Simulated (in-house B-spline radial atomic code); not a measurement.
# Mt¹⁰⁵⁺: starting-point dependence of G0W0 and RPA

Aim: see how far the highest quasi-particle level and the RPA correlation energy of Mt¹⁰⁵⁺ depend on the orbitals that they are built on.

Program: an in-house B-spline radial atomic code, version 1. Level of theory: RPA, second order, AC-SOSEX and G0W0 (contour deformation) on a scalar-relativistic mean field, all electrons; no spin-orbit coupling, Breit or QED terms, no two-electron picture change. These are calculated values, not measurements, unless marked.

## 1. Starting point

```
element               : meitnerium (Z = 109)
charge                : +105
electrons             : 4
configuration         : [He] 2s2
next ion, run as well : [He] 2s1
Hamiltonian           : scalar-relativistic (spin-free one-electron X2C), finite nucleus
starts                : Hartree-Fock, PBE, SCAN
```

The outer shells:

Mt105+
```
[He] core
2s [↑↓]
```

## 2. Run with the Hartree-Fock start

The run's settings:

```ini
Z = 109
electrons = 4.0
configuration = [He] 2s2
hamiltonian = x2c
method = hf
lmax = 9
rms_radius = 6.019619753085271
spin_polarised = False
box_radius = 1.21
intervals = 57
```

Command:

```sh
$ python run_gw.py task.json out
```

The settings of every run stand in task.json; they run in order.

Results of the run (chosen fields of its result record, rounded):

```text
status: converged
energies [hartree]:
  mean_field: -18324.67882
  exx_total: -18324.67882
  exchange: -145.5793613
  rpa: -0.57047136
  rpa_summed: -0.56990433
  direct_second_order: -0.57726827
  second_order_exchange: 0.28304
  sosex: 0.27969603
rpa_by_multipole [hartree]: [-0.202302, -0.313386, -0.0348446, -0.0105012, -0.00435013, -0.00216239, -0.00113655, -0.000642912, -0.000368476, -0.000209894]
polarisability [bohr^3: independent particles, RPA]: [7.28523e-06, 6.93647e-06]
gap [hartree]: 306.0704
levels [hartree]:
  - {"name": "2s", "occ": 1, "e": -1852.634, "sx": -29.8228, "vxc": -29.8228, "sc": -0.1809619, "z": 0.9996909, "qp": -1852.815, "tail": -0.000272545}
  - {"name": "1s", "occ": 1, "e": -7179.664, "sx": -115.7566, "vxc": -115.7566, "sc": 0.478294, "z": 0.9991145, "qp": -7179.186, "tail": -0.0003137414}
  - {"name": "2p", "occ": 0, "e": -1546.564, "sx": -5.960863, "vxc": -5.960863, "sc": -0.07453252, "z": 0.9998464, "qp": -1546.639, "tail": -0.000367904}
ion_energies [hartree]:
  mean_field: -16472.07201
  exx_total: -16472.07201
  exchange: -127.2691557
  rpa: -0.38753346
  rpa_summed: -0.38717585
  direct_second_order: -0.38985631
  second_order_exchange: 0.21865661
  sosex: 0.21719637
```

Wall time 2 s (1 thread, shared host).

In the record, exx_total is the Hartree-Fock functional on the start's orbitals, rpa_summed the RPA energy up to lmax and rpa the same with the tail beyond it, gap the smallest same-spin excitation energy of the start. For a level, e is the start's value, sx and sc the exchange and correlation self-energies, vxc the start's own term, z the quasi-particle weight, and qp = e + sx − vxc + sc + tail. Deeper levels of weight under 0.85 meet poles of the self-energy and are not shown.

Highest level 2s: -50412.74 eV in the start, -50417.67 eV after G0W0, weight 1.00.

The largest part of the RPA energy comes from multipole 1 (55 % of the sum).

## 3. Run with the PBE start

The settings differ from step 2 so:

```diff
@@ -4,3 +4,3 @@
 hamiltonian = x2c
-method = hf
+method = pbe,pbe
 lmax = 9
```

Result record:

```text
status: converged
energies [hartree]:
  mean_field: -18333.2107
  exx_total: -18324.63888
  exchange: -145.6354819
  rpa: -0.58374653
  rpa_summed: -0.58317937
  direct_second_order: -0.59115511
  second_order_exchange: 0.28993302
  sosex: 0.28628561
rpa_by_multipole [hartree]: [-0.2049, -0.323849, -0.0350203, -0.0105294, -0.00435718, -0.00216465, -0.00113716, -0.000643078, -0.000368526, -0.00020994]
polarisability [bohr^3: independent particles, RPA]: [7.68343e-06, 7.29342e-06]
gap [hartree]: 288.2802
levels [hartree]:
  - {"name": "2s", "occ": 1, "e": -1844.505, "sx": -29.90668, "vxc": -21.78682, "sc": -0.1870802, "z": 0.9996652, "qp": -1852.812, "tail": -0.0002715603}
  - {"name": "1s", "occ": 1, "e": -7139.342, "sx": -115.7288, "vxc": -75.47862, "sc": 0.516369, "z": 0.9991946, "qp": -7179.076, "tail": -0.0003093508}
  - {"name": "2p", "occ": 0, "e": -1556.224, "sx": -5.982096, "vxc": -15.66868, "sc": -0.07469702, "z": 0.9998362, "qp": -1546.613, "tail": -0.000367497}
ion_energies [hartree]:
  mean_field: -16479.6778
  exx_total: -16472.03604
  exchange: -127.319715
  rpa: -0.39313902
  rpa_summed: -0.39278151
  direct_second_order: -0.39557396
  second_order_exchange: 0.22281876
  sosex: 0.22126611
```

Wall time 2 s (1 thread, shared host).

G0W0 moves 2s down by 226 eV, to -50417.58 eV.

## 4. Run with the SCAN start

The settings differ from step 3 so:

```diff
@@ -4,3 +4,3 @@
 hamiltonian = x2c
-method = pbe,pbe
+method = scan,scan
 lmax = 9
```

Result record:

```text
status: converged
energies [hartree]:
  mean_field: -18329.56961
  exx_total: -18324.6626
  exchange: -145.6154124
  rpa: -0.5821799
  rpa_summed: -0.58161423
  direct_second_order: -0.5895346
  second_order_exchange: 0.28913395
  sosex: 0.28551329
rpa_by_multipole [hartree]: [-0.204268, -0.322992, -0.0349745, -0.0105142, -0.00435025, -0.00216085, -0.00113503, -0.000641755, -0.000367681, -0.000209388]
polarisability [bohr^3: independent particles, RPA]: [7.65454e-06, 7.26754e-06]
gap [hartree]: 289.5771
levels [hartree]:
  - {"name": "2s", "occ": 1, "e": -1845.011, "sx": -29.88515, "vxc": -22.26511, "sc": -0.1866306, "z": 0.9996675, "qp": -1852.818, "tail": -0.0002707434}
  - {"name": "1s", "occ": 1, "e": -7143.05, "sx": -115.7303, "vxc": -79.15312, "sc": 0.4879485, "z": 0.9989029, "qp": -7179.139, "tail": -0.0003090483}
  - {"name": "2p", "occ": 0, "e": -1555.434, "sx": -5.979066, "vxc": -14.86543, "sc": -0.07436499, "z": 0.9998373, "qp": -1546.622, "tail": -0.0003663441}
ion_energies [hartree]:
  mean_field: -16476.85691
  exx_total: -16472.05811
  exchange: -127.3042419
  rpa: -0.39227148
  rpa_summed: -0.39191475
  direct_second_order: -0.39469313
  second_order_exchange: 0.22227321
  sosex: 0.22073014
```

Run time: 1.9 s. Hardware: 1 thread, shared host.

The 2s level moves from -50205.30 to -50417.74 eV (weight 1.00).

## 5. The members side by side

| start | level | mean field (eV) | G0W0 (eV) | weight | RPA (hartree) | RPA+SOSEX (hartree) | α RPA (bohr³) | time | miss (eV) |
| --- | --- | --- | --- | --- | --- | --- | --- | --- | --- |
| Hartree-Fock | 2s | -50412.74 | -50417.67 | 1.000 | -0.57047 | -0.29078 | 6.936e-06 | 2 s | +118 |
| PBE | 2s | -50191.53 | -50417.58 | 1.000 | -0.58375 | -0.29746 | 7.293e-06 | 2 s | +118 |
| SCAN | 2s | -50205.30 | -50417.74 | 1.000 | -0.58218 | -0.29667 | 7.268e-06 | 1.9 s | +118 |

The miss is the G0W0 removal energy (the level with its sign changed) less the tabulated theoretical ionisation energy, 50300 ± 600 eV. Times are single runs on a shared host.

Removal energy from total energies of the two species (eV):

| start | mean field | HF functional | RPA | RPA+SOSEX | second order |
| --- | --- | --- | --- | --- | --- |
| Hartree-Fock | 50412.0 | 50412.0 | 50417.0 | 50415.3 | 50415.3 |
| PBE | 50437.2 | 50411.9 | 50417.1 | 50415.3 | 50415.4 |
| SCAN | 50414.9 | 50411.9 | 50417.1 | 50415.3 | 50415.4 |

## 6. What came out

| quantity | value |
| --- | --- |
| highest level, mean field (range over the runs) | -50412.74 to -50191.53 eV |
| highest level, G0W0 (range over the runs) | -50417.74 to -50417.58 eV |
| RPA correlation energy | -0.5837 to -0.5705 hartree |
| RPA+SOSEX | -0.2975 to -0.2908 hartree |
| tabulated theoretical ionisation energy (2s shell) | 50300 ± 600 eV (NIST Atomic Spectra Database, ionization energies) |
| G0W0 removal energy less that value | +118 eV |

The starts spread the highest level over 221 eV; after G0W0 0.16 eV remain, 0.072 % of that. On the semilocal starts the correction is downwards, 212 to 226 eV, since their self-interaction lifts occupied levels. RPA gives the most correlation on PBE and the least on Hartree-Fock (2.3 % apart). All G0W0 removal energies agree with the tabulated theoretical ionisation energy, 50300 ± 600 eV, within its uncertainty. Read as a removal energy, the bare PBE level is off by -108 eV (-0.22 %). As differences of total energies the mean miss over the starts is 121 eV for mean field, 117 eV for RPA, 115 eV for RPA+SOSEX. The reference's uncertainty exceeds these differences.
